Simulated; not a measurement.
# C9H7N: single points with varied inputs

How do the results and run time of C9H7N respond when the settings are drawn wide?

Method: the settings change from run to run; program: unnamed code, Gaussian basis.

### 1 The molecule

The geometry comes from an earlier relaxation with PBE0-D4 in a triple-zeta def2 set; it is a stationary point, not always the lowest conformer.

SMILES `c1ccc2cnccc2c1`, 17 atoms, charge 0, spin multiplicity 1.

Atoms are counted from 1 here; the program's logs count them from 0.

Bond lengths: C1–C2 1.409 Å, C1–C10 1.368 Å, C1–H11 1.084 Å, C2–C3 1.367 Å, C2–H12 1.084 Å, C3–C4 1.409 Å, C3–H13 1.085 Å, C4–C5 1.414 Å, C4–C9 1.416 Å, C5–N6 1.306 Å, C5–H14 1.089 Å, N6–C7 1.352 Å, C7–C8 1.367 Å, C7–H15 1.086 Å, C8–C9 1.410 Å, C8–H16 1.084 Å, C9–C10 1.411 Å, C10–H17 1.085 Å. Angles: C2–C1–C10 120.8°, C2–C1–H11 119.3°, C10–C1–H11 119.9°, C1–C2–C3 120.2°, C1–C2–H12 119.6°, C3–C2–H12 120.2°, C2–C3–C4 120.2°, C2–C3–H13 120.8°, C4–C3–H13 119.0°, C3–C4–C5 122.6°, C3–C4–C9 119.7°, C5–C4–C9 117.7°, C4–C5–N6 124.4°, C4–C5–H14 118.7°, N6–C5–H14 116.9°, C5–N6–C7 117.5°, N6–C7–C8 123.9°, N6–C7–H15 115.6° and more.

### 2 PBE-QIDH/6-31G*

in.yaml reads:

```yaml
crystal:
  periodic: [false, false, false]
  atoms:
    - {symbol: C, position_ang: [1.189307, -1.709935, 1.006499]}
    - {symbol: C, position_ang: [1.930184, -1.332582, -0.131488]}
    - {symbol: C, position_ang: [1.478488, -0.330635, -0.944941]}
    - {symbol: C, position_ang: [0.269200, 0.330535, -0.650014]}
    - {symbol: C, position_ang: [-0.245457, 1.372575, -1.454876]}
    - {symbol: N, position_ang: [-1.360614, 2.007685, -1.214273]}
    - {symbol: C, position_ang: [-2.065432, 1.639388, -0.120358]}
    - {symbol: C, position_ang: [-1.677989, 0.648936, 0.737755]}
    - {symbol: C, position_ang: [-0.476945, -0.047095, 0.492975]}
    - {symbol: C, position_ang: [0.012734, -1.084289, 1.314937]}
    - {symbol: H, position_ang: [1.560134, -2.506197, 1.641950]}
    - {symbol: H, position_ang: [2.859866, -1.841724, -0.357190]}
    - {symbol: H, position_ang: [2.041181, -0.032366, -1.823346]}
    - {symbol: H, position_ang: [0.314105, 1.676747, -2.338469]}
    - {symbol: H, position_ang: [-2.986905, 2.187433, 0.049867]}
    - {symbol: H, position_ang: [-2.286070, 0.397994, 1.599768]}
    - {symbol: H, position_ang: [-0.555778, -1.376461, 2.191197]}
basis:
  gaussian: {orbitals: "6-31G*"}
hamiltonian: {xc: {name: PBE-QIDH}}
```

Started as:

```
> dft run in.yaml --threads 2 --pin off --events-out ev --progress --plain --max-ram 20480MiB --backend cpu
```

Standard output:

```text
Functional definition: PBE-QIDH
  name "PBE-QIDH"
  cite "Brémond, Sancho-García, Pérez-Jiménez & Adamo, J. Chem. Phys. 141, 031101 (2014) doi:10.1063/1.4890314"
  cite "Perdew, Burke & Ernzerhof, Phys. Rev. Lett. 77, 3865 (1996) doi:10.1103/PhysRevLett.77.3865"
  parameter a = 3^(-1/3)
  parameter c = 1/3
  exchange = (1 - a)*pbe_x + a*exact_x
  correlation = (1 - c)*pbe_c + c*(mp2_os + mp2_ss)
1661 factors; integrals over basis functions are off by at most 8.8e-4 eV
mean field evaluation 1: about -10902.2350 eV, gradient 3.7e1 eV
mean field evaluation 2: about -10902.2425 eV, gradient 3.7e1 eV
mean field evaluation 4: about -10905.8648 eV, gradient 5.8e0 eV
mean field evaluation 8: about -10905.9407 eV, gradient 1.6e-1 eV
mean field evaluation 16: about -10905.9408 eV, gradient 2.2e-4 eV
mean field -10905.94081972 eV, -400.7859328125 hartree, gradient 5.7e-6 eV, S^2 0.000000; 0 other end points of the search recorded, 0 dependent functions left out
10 core orbitals not correlated: weight in the atoms' cores, before any rotation towards them, 1.000 or more for the frozen orbitals, at most 0.000 for the correlated occupied ones
reference -10905.94082832 eV, -400.7859331285 hartree; 24, 24 occupied and 130, 130 virtual orbitals, 1661 factors
second order -40.04317361 eV of doubles, -0.00000000 eV of singles
Total energy: -10919.28855286 eV, -401.2764529578 hartree
```

Wall time 8.5 s (2 threads of AMD EPYC 7R13, shared host).

### 3 SPW92/def2-TZVPP

Edit in.yaml of step 2 so:

```diff
@@ -21,3 +21,4 @@
 basis:
-  gaussian: {orbitals: "6-31G*"}
-hamiltonian: {xc: {name: PBE-QIDH}}
+  gaussian: {orbitals: def2-TZVPP}
+hamiltonian: {xc: {name: SPW92}}
+output: {forces: true}
```

Started as:

```
> dft run in.yaml --threads 2 --pin off --events-out ev --progress --plain --max-ram 20480MiB --backend cuda --devices 0, --max-vram 18GiB
```

Standard output, shortened:

```text
Functional definition: SPW92
  name "SPW92"
  cite "Dirac, Proc. Camb. Phil. Soc. 26, 376 (1930) doi:10.1017/S0305004100016108"
  cite "Slater, Phys. Rev. 81, 385 (1951) doi:10.1103/PhysRev.81.385"
  cite "Perdew & Wang, Phys. Rev. B 45, 13244 (1992) doi:10.1103/PhysRevB.45.13244"
[...]
2188 factors; their error is unknown
[...]
mean field -10842.40895792 eV, -398.4511799547 hartree, gradient 5.3e-5 eV, S^2 0.000000; 0 other end points of the search recorded, 0 dependent functions left out
[...]
reference -10842.40900295 eV, -398.4511816096 hartree; 34, 34 occupied and 374, 374 virtual orbitals, 2188 factors
Total energy: -10842.40900295 eV, -398.4511816096 hartree
Atom 0 at     1.189307    -1.709935     1.006499 Å, force     0.000746     0.265352    -0.326849 eV/Å
Atom 1 at     1.930184    -1.332582    -0.131488 Å, force    -0.366748     0.093381     0.221068 eV/Å
[...]
Atom 7 at    -1.677989     0.648936     0.737755 Å, force     0.370824    -0.036827    -0.293600 eV/Å
Atom 8 at    -0.476945    -0.047095     0.492975 Å, force    -0.087865    -0.047824     0.139750 eV/Å
Atom 9 at     0.012734    -1.084289     1.314937 Å, force     0.098124     0.229658    -0.370607 eV/Å
Atom 10 at     1.560134    -2.506197     1.641950 Å, force     0.115748    -0.244960     0.194561 eV/Å
Atom 11 at     2.859866    -1.841724    -0.357190 Å, force     0.287723    -0.159442    -0.067600 eV/Å
Atom 12 at     2.041181    -0.032366    -1.823346 Å, force     0.164499     0.115513    -0.291624 eV/Å
Atom 13 at     0.314105     1.676747    -2.338469 Å, force     0.220208     0.081531    -0.298914 eV/Å
Atom 14 at    -2.986905     2.187433     0.049867 Å, force    -0.307808     0.178794     0.062837 eV/Å
Atom 15 at    -2.286070     0.397994     1.599768 Å, force    -0.187723    -0.094875     0.287264 eV/Å
Atom 16 at    -0.555778    -1.376461     2.191197 Å, force    -0.197869    -0.079268     0.277715 eV/Å
Dipole moment:     0.236244    -0.401080     0.274931 e Å
```

Run time: 3.7 s. Hardware: 1 × H100 (card shared with other runs) with 2 threads of AMD EPYC 7R13, shared host.

Largest force 0.474 eV/Å, dipole 2.60 D.

### 4 wB97X-V/pcseg-2

This run has the search for lower states set to light.

Edit in.yaml of step 3 so:

```diff
@@ -21,4 +21,5 @@
 basis:
-  gaussian: {orbitals: def2-TZVPP}
-hamiltonian: {xc: {name: SPW92}}
+  gaussian: {orbitals: pcseg-2}
+hamiltonian: {xc: {name: wB97X-V}}
+scf: {lower_state_search: light}
 output: {forces: true}
```

The command is unchanged.

Standard output, shortened:

```text
Functional definition: wB97X-V
  name "wB97X-V"
  cite "Mardirossian & Head-Gordon, Phys. Chem. Chem. Phys. 16, 9904 (2014) doi:10.1039/C3CP54374A"
  cite "Becke, J. Chem. Phys. 107, 8554 (1997) doi:10.1063/1.475007"
  cite "Vydrov & Van Voorhis, J. Chem. Phys. 133, 244103 (2010) doi:10.1063/1.3521275"
[...]
      + integral(e_c_pw_opposite_spin*poly(b97_u_opposite, cos0, cos1)) + vv10(b, c)
1956 factors; their error is unknown
525 factors; integrals over basis functions are off by at most 1.1e-5 eV
[...]
mean field -10937.46272461 eV, -401.9443414508 hartree, gradient 5.3e-5 eV, S^2 0.000000; 0 other end points of the search recorded, 0 dependent functions left out
[...]
reference -10937.46272186 eV, -401.9443413498 hartree; 34, 34 occupied and 364, 364 virtual orbitals, 1956 factors
Total energy: -10937.46272186 eV, -401.9443413498 hartree
[...]
Atom 7 at    -1.677989     0.648936     0.737755 Å, force    -0.243052     0.146802     0.042099 eV/Å
Atom 8 at    -0.476945    -0.047095     0.492975 Å, force     0.193555     0.086343    -0.281141 eV/Å
Atom 9 at     0.012734    -1.084289     1.314937 Å, force     0.088033    -0.199258     0.163297 eV/Å
Atom 10 at     1.560134    -2.506197     1.641950 Å, force     0.005522    -0.015795     0.014951 eV/Å
Atom 11 at     2.859866    -1.841724    -0.357190 Å, force     0.018351    -0.007786    -0.007267 eV/Å
Atom 12 at     2.041181    -0.032366    -1.823346 Å, force     0.019807     0.000886    -0.019386 eV/Å
Atom 13 at     0.314105     1.676747    -2.338469 Å, force     0.000401     0.009333    -0.009478 eV/Å
Atom 14 at    -2.986905     2.187433     0.049867 Å, force    -0.006149     0.004554     0.000870 eV/Å
Atom 15 at    -2.286070     0.397994     1.599768 Å, force    -0.017837     0.002935     0.012528 eV/Å
Atom 16 at    -0.555778    -1.376461     2.191197 Å, force    -0.009678    -0.011288     0.022816 eV/Å
Dipole moment:     0.246174    -0.402542     0.267664 e Å
```

Run time: 7 s. Hardware: 1 × H100 (card shared with other runs) with 2 threads of AMD EPYC 7R13, shared host; peak host memory 1 GiB.

Largest force 0.356 eV/Å, dipole 2.61 D.

### 5 B97/aug-pcseg-2

Options: atoms shaken by 0.15 Å, the search for lower states set to off.

in.yaml reads:

```yaml
crystal:
  periodic: [false, false, false]
  atoms:
    - {symbol: C, position_ang: [0.882198, -1.825311, 1.099644]}
    - {symbol: C, position_ang: [1.985382, -1.342640, -0.188261]}
    - {symbol: C, position_ang: [1.696799, -0.314379, -1.084523]}
    - {symbol: C, position_ang: [0.342249, 0.034608, -0.639415]}
    - {symbol: C, position_ang: [-0.622094, 1.538811, -1.333503]}
    - {symbol: N, position_ang: [-1.438559, 2.178633, -1.214973]}
    - {symbol: C, position_ang: [-2.100514, 1.566119, -0.129475]}
    - {symbol: C, position_ang: [-1.805845, 0.625883, 0.710109]}
    - {symbol: C, position_ang: [-0.352773, 0.092284, 0.518451]}
    - {symbol: C, position_ang: [-0.023443, -1.294448, 1.430017]}
    - {symbol: H, position_ang: [1.660845, -2.394901, 1.630070]}
    - {symbol: H, position_ang: [2.878451, -1.938101, -0.161356]}
    - {symbol: H, position_ang: [1.808405, -0.002246, -1.900886]}
    - {symbol: H, position_ang: [0.238780, 1.491080, -2.537733]}
    - {symbol: H, position_ang: [-2.810646, 2.216567, 0.196094]}
    - {symbol: H, position_ang: [-2.473796, 0.446239, 1.578554]}
    - {symbol: H, position_ang: [-0.713537, -1.451044, 2.145860]}
basis:
  gaussian: {orbitals: aug-pcseg-2}
hamiltonian: {xc: {name: B97}}
scf: {lower_state_search: off}
```

Launched as before.

Standard output, shortened:

```text
Functional definition: B97
  name "B97"
  cite "Becke, J. Chem. Phys. 107, 8554 (1997) doi:10.1063/1.475007"
[...]
      + integral(e_c_pw_opposite_spin*poly(b97_u_opposite, cos0, cos1, cos2))
[...]
2423 factors; their error is unknown
[...]
mean field -10921.40182137 eV, -401.3541141433 hartree, gradient 9.7e-6 eV, S^2 0.000000; 0 other end points of the search recorded, 1 dependent functions left out
reference -10921.40187930 eV, -401.3541162723 hartree; 34, 34 occupied and 586, 586 virtual orbitals, 2423 factors
Total energy: -10921.40187930 eV, -401.3541162723 hartree
Checks for a lower state left out: stability, starts, cluster_reference, orbital_swaps, neighbouring_geometries, increment
```

It took 4.1 s on 1 × H100 (card shared with other runs) with 2 threads of AMD EPYC 7R13, shared host; peak host memory 1.2 GiB.

### 6 B2PLYP/def2-TZVPD

Set apart from the defaults: density fitting with cc-pVTZ-jkfit, a grid of angular degree 23.

in.yaml reads:

```yaml
crystal:
  periodic: [false, false, false]
  atoms:
    - {symbol: C, position_ang: [1.189307, -1.709935, 1.006499]}
    - {symbol: C, position_ang: [1.930184, -1.332582, -0.131488]}
    - {symbol: C, position_ang: [1.478488, -0.330635, -0.944941]}
    - {symbol: C, position_ang: [0.269200, 0.330535, -0.650014]}
    - {symbol: C, position_ang: [-0.245457, 1.372575, -1.454876]}
    - {symbol: N, position_ang: [-1.360614, 2.007685, -1.214273]}
    - {symbol: C, position_ang: [-2.065432, 1.639388, -0.120358]}
    - {symbol: C, position_ang: [-1.677989, 0.648936, 0.737755]}
    - {symbol: C, position_ang: [-0.476945, -0.047095, 0.492975]}
    - {symbol: C, position_ang: [0.012734, -1.084289, 1.314937]}
    - {symbol: H, position_ang: [1.560134, -2.506197, 1.641950]}
    - {symbol: H, position_ang: [2.859866, -1.841724, -0.357190]}
    - {symbol: H, position_ang: [2.041181, -0.032366, -1.823346]}
    - {symbol: H, position_ang: [0.314105, 1.676747, -2.338469]}
    - {symbol: H, position_ang: [-2.986905, 2.187433, 0.049867]}
    - {symbol: H, position_ang: [-2.286070, 0.397994, 1.599768]}
    - {symbol: H, position_ang: [-0.555778, -1.376461, 2.191197]}
basis:
  gaussian: {orbitals: def2-TZVPD, fitting: {mean_field: cc-pVTZ-jkfit}, final_grid: {core_spheres: 8, valence_spheres: 7, degree: 23}}
hamiltonian: {xc: {name: B2PLYP}}
output: {forces: true}
```

Same command.

Standard output, shortened:

```text
Functional definition: B2PLYP
  name "B2PLYP"
  cite "Grimme, J. Chem. Phys. 124, 034108 (2006) doi:10.1063/1.2148954"
  cite "Becke, Phys. Rev. A 38, 3098 (1988) doi:10.1103/PhysRevA.38.3098"
  cite "Lee, Yang & Parr, Phys. Rev. B 37, 785 (1988) doi:10.1103/PhysRevB.37.785"
[...]
1000 factors; integrals over basis functions are off by at most 4.7e-1 eV
[...]
mean field -10917.19958631 eV, -401.1996848531 hartree, gradient 9.2e-6 eV, S^2 0.000000; 0 other end points of the search recorded, 0 dependent functions left out
10 core orbitals not correlated: weight in the atoms' cores, before any rotation towards them, 1.000 or more for the frozen orbitals, at most 0.000 for the correlated occupied ones
reference -10917.19979095 eV, -401.1996923735 hartree; 24, 24 occupied and 399, 399 virtual orbitals, 1000 factors
second order -52.65928562 eV of doubles, -0.00000000 eV of singles
[...]
Atom 7 at    -1.677989     0.648936     0.737755 Å, force    -0.107104    -0.094757     0.213481 eV/Å
Atom 8 at    -0.476945    -0.047095     0.492975 Å, force    -0.025368    -0.020585     0.049498 eV/Å
Atom 9 at     0.012734    -1.084289     1.314937 Å, force    -0.185974    -0.031785     0.208481 eV/Å
Atom 10 at     1.560134    -2.506197     1.641950 Å, force    -0.018456     0.041926    -0.033805 eV/Å
Atom 11 at     2.859866    -1.841724    -0.357190 Å, force    -0.048423     0.026054     0.012287 eV/Å
Atom 12 at     2.041181    -0.032366    -1.823346 Å, force    -0.019839    -0.018657     0.040718 eV/Å
Atom 13 at     0.314105     1.676747    -2.338469 Å, force    -0.032524    -0.015714     0.051171 eV/Å
Atom 14 at    -2.986905     2.187433     0.049867 Å, force     0.060557    -0.035990    -0.010424 eV/Å
Atom 15 at    -2.286070     0.397994     1.599768 Å, force     0.019593     0.019614    -0.042029 eV/Å
Atom 16 at    -0.555778    -1.376461     2.191197 Å, force     0.030981     0.005990    -0.035432 eV/Å
Dipole moment:     0.241894    -0.404259     0.273676 e Å
```

Run time: 4.2 s. Hardware: 1 × H100 (card shared with other runs) with 2 threads of AMD EPYC 7R13, shared host; peak host memory 1.9 GiB.

Largest force 0.455 eV/Å, dipole 2.62 D.

### 7 r2SCAN/def2-SVPD

Options: charge +1, multiplicity 2, atoms shaken by 0.08 Å, D3(BJ) with three-body dispersion.

in.yaml reads:

```yaml
crystal:
  periodic: [false, false, false]
  atoms:
    - {symbol: C, position_ang: [1.196396, -1.565862, 0.967509]}
    - {symbol: C, position_ang: [1.990701, -1.264874, -0.147560]}
    - {symbol: C, position_ang: [1.434836, -0.458745, -0.896153]}
    - {symbol: C, position_ang: [0.321698, 0.291218, -0.674038]}
    - {symbol: C, position_ang: [-0.327081, 1.380100, -1.375933]}
    - {symbol: N, position_ang: [-1.320255, 1.925468, -1.290037]}
    - {symbol: C, position_ang: [-2.115751, 1.697316, -0.135397]}
    - {symbol: C, position_ang: [-1.710084, 0.614327, 0.647162]}
    - {symbol: C, position_ang: [-0.469795, -0.010374, 0.502992]}
    - {symbol: C, position_ang: [0.018650, -1.145220, 1.296056]}
    - {symbol: H, position_ang: [1.367170, -2.546959, 1.685930]}
    - {symbol: H, position_ang: [2.895660, -1.799112, -0.310839]}
    - {symbol: H, position_ang: [2.073903, -0.012674, -1.934845]}
    - {symbol: H, position_ang: [0.207873, 1.644649, -2.349288]}
    - {symbol: H, position_ang: [-2.848639, 2.307765, -0.031827]}
    - {symbol: H, position_ang: [-2.300603, 0.491437, 1.497386]}
    - {symbol: H, position_ang: [-0.498604, -1.313321, 2.075874]}
basis:
  gaussian: {orbitals: def2-SVPD}
total_charge: 1
magnetization: {spin_polarized: true, initial_magnetization: 1}
hamiltonian: {xc: {name: r2SCAN}, dispersion: d3bjatm}
output: {forces: true}
```

Started as:

```
> dft run in.yaml --threads 2 --pin off --events-out ev --progress --plain --max-ram 20480MiB --backend cpu
```

Standard output, shortened:

```text
Functional definition: r2SCAN
  name "r2SCAN"
  cite "Furness, Kaplan, Ning, Perdew & Sun, J. Phys. Chem. Lett. 11, 8208 (2020) doi:10.1021/acs.jpclett.0c02405"
  cite "Furness, Kaplan, Ning, Perdew & Sun, J. Phys. Chem. Lett. 11, 9248 (2020) doi:10.1021/acs.jpclett.0c03077"
  parent r2scan
[...]
2144 factors; their error is unknown
[...]
mean field -10909.50098924 eV, -400.9167666291 hartree, gradient 3.1e-6 eV, S^2 0.756829; 7 other end points of the search recorded, 0 dependent functions left out
[...]
reference -10909.50101006 eV, -400.9167673945 hartree; 34, 33 occupied and 222, 223 virtual orbitals, 2144 factors
Total energy: -10909.66256098 eV, -400.9227042810 hartree
Atom 0 at     1.196396    -1.565862     0.967509 Å, force     3.231475    -6.858678     3.434509 eV/Å
Atom 1 at     1.990701    -1.264874    -0.147560 Å, force     2.569834    -6.269341     6.152670 eV/Å
[...]
Atom 7 at    -1.710084     0.614327     0.647162 Å, force     0.056552     1.877511    -0.974813 eV/Å
Atom 8 at    -0.469795    -0.010374     0.502992 Å, force     0.148032    -1.573407    -1.141283 eV/Å
Atom 9 at     0.018650    -1.145220     1.296056 Å, force    -0.184341     6.268493    -5.755500 eV/Å
Atom 10 at     1.367170    -2.546959     1.685930 Å, force     0.806074     2.304593    -1.846929 eV/Å
Atom 11 at     2.895660    -1.799112    -0.310839 Å, force     0.920090    -0.259624    -0.264668 eV/Å
Atom 12 at     2.073903    -0.012674    -1.934845 Å, force    -1.679228    -1.519991     2.760456 eV/Å
Atom 13 at     0.207873     1.644649    -2.349288 Å, force     0.085296    -0.542861     0.229607 eV/Å
Atom 14 at    -2.848639     2.307765    -0.031827 Å, force    -5.431448     3.986695     1.254267 eV/Å
Atom 15 at    -2.300603     0.491437     1.497386 Å, force    -1.066797    -0.501440     1.831947 eV/Å
Atom 16 at    -0.498604    -1.313321     2.075874 Å, force    -3.866017    -2.221193     6.037085 eV/Å
Dipole moment:    -0.101085     0.122440    -0.000422 e Å
```

Run time: 51 s. Hardware: 2 threads of AMD EPYC 7R13, shared host.

Largest force 16.184 eV/Å, ⟨S²⟩ 0.757.

### 8 B2PLYP/def2-SVP

Options: atoms shaken by 0.08 Å, relativity set to none.

in.yaml reads:

```yaml
crystal:
  periodic: [false, false, false]
  atoms:
    - {symbol: C, position_ang: [1.093967, -1.756700, 1.063263]}
    - {symbol: C, position_ang: [1.895248, -1.378692, -0.152202]}
    - {symbol: C, position_ang: [1.440504, -0.329167, -0.962333]}
    - {symbol: C, position_ang: [0.351544, 0.336704, -0.644412]}
    - {symbol: C, position_ang: [-0.261665, 1.358607, -1.384707]}
    - {symbol: N, position_ang: [-1.400764, 1.877393, -1.047556]}
    - {symbol: C, position_ang: [-2.022248, 1.726445, -0.207347]}
    - {symbol: C, position_ang: [-1.649765, 0.698308, 0.699364]}
    - {symbol: C, position_ang: [-0.501369, -0.034535, 0.522519]}
    - {symbol: C, position_ang: [-0.034952, -1.137665, 1.292538]}
    - {symbol: H, position_ang: [1.587109, -2.435094, 1.740627]}
    - {symbol: H, position_ang: [2.801851, -1.831642, -0.275979]}
    - {symbol: H, position_ang: [2.044598, -0.080350, -1.809637]}
    - {symbol: H, position_ang: [0.381125, 1.649755, -2.560275]}
    - {symbol: H, position_ang: [-2.957851, 2.057079, 0.071675]}
    - {symbol: H, position_ang: [-2.434451, 0.575213, 1.564344]}
    - {symbol: H, position_ang: [-0.545256, -1.481004, 2.152446]}
basis:
  gaussian: {orbitals: def2-SVP}
hamiltonian: {xc: {name: B2PLYP}, pseudopotentials: {relativity: none}}
output: {forces: true}
```

Same command.

Standard output, shortened:

```text
Functional definition: B2PLYP
  name "B2PLYP"
  cite "Grimme, J. Chem. Phys. 124, 034108 (2006) doi:10.1063/1.2148954"
  cite "Becke, Phys. Rev. A 38, 3098 (1988) doi:10.1103/PhysRevA.38.3098"
  cite "Lee, Yang & Parr, Phys. Rev. B 37, 785 (1988) doi:10.1103/PhysRevB.37.785"
[...]
1814 factors; integrals over basis functions are off by at most 1.2e-3 eV
[...]
mean field -10899.32984024 eV, -400.5429837979 hartree, gradient 9.4e-6 eV, S^2 0.000000; 0 other end points of the search recorded, 0 dependent functions left out
10 core orbitals not correlated: weight in the atoms' cores, before any rotation towards them, 1.000 or more for the frozen orbitals, at most 0.000 for the correlated occupied ones
reference -10899.33001230 eV, -400.5429901209 hartree; 24, 24 occupied and 141, 141 virtual orbitals, 1814 factors
second order -44.09472062 eV of doubles, -0.00000000 eV of singles
[...]
Atom 7 at    -1.649765     0.698308     0.699364 Å, force    -2.705245    -0.461539     3.720691 eV/Å
Atom 8 at    -0.501369    -0.034535     0.522519 Å, force     1.279567    -0.339448    -1.153946 eV/Å
Atom 9 at    -0.034952    -1.137665     1.292538 Å, force    -2.343804     1.242113     1.014321 eV/Å
Atom 10 at     1.587109    -2.435094     1.740627 Å, force    -0.287804    -0.634629     0.315945 eV/Å
Atom 11 at     2.801851    -1.831642    -0.275979 Å, force     2.634869    -1.409024    -0.743104 eV/Å
Atom 12 at     2.044598    -0.080350    -1.809637 Å, force     0.305013     0.432294    -0.793604 eV/Å
Atom 13 at     0.381125     1.649755    -2.560275 Å, force    -2.232557    -0.549899     3.616291 eV/Å
Atom 14 at    -2.957851     2.057079     0.071675 Å, force    -2.936840     2.154448     0.012866 eV/Å
Atom 15 at    -2.434451     0.575213     1.564344 Å, force     1.834179    -0.429565    -1.281961 eV/Å
Atom 16 at    -0.545256    -1.481004     2.152446 Å, force    -1.167033     0.028319     1.155986 eV/Å
Dipole moment:     0.214110    -0.312649     0.233663 e Å
```

It took 21 s on 2 threads of AMD EPYC 7R13, shared host.

Largest force 34.266 eV/Å, dipole 2.14 D.

(Part 1 of 2 ends here.)
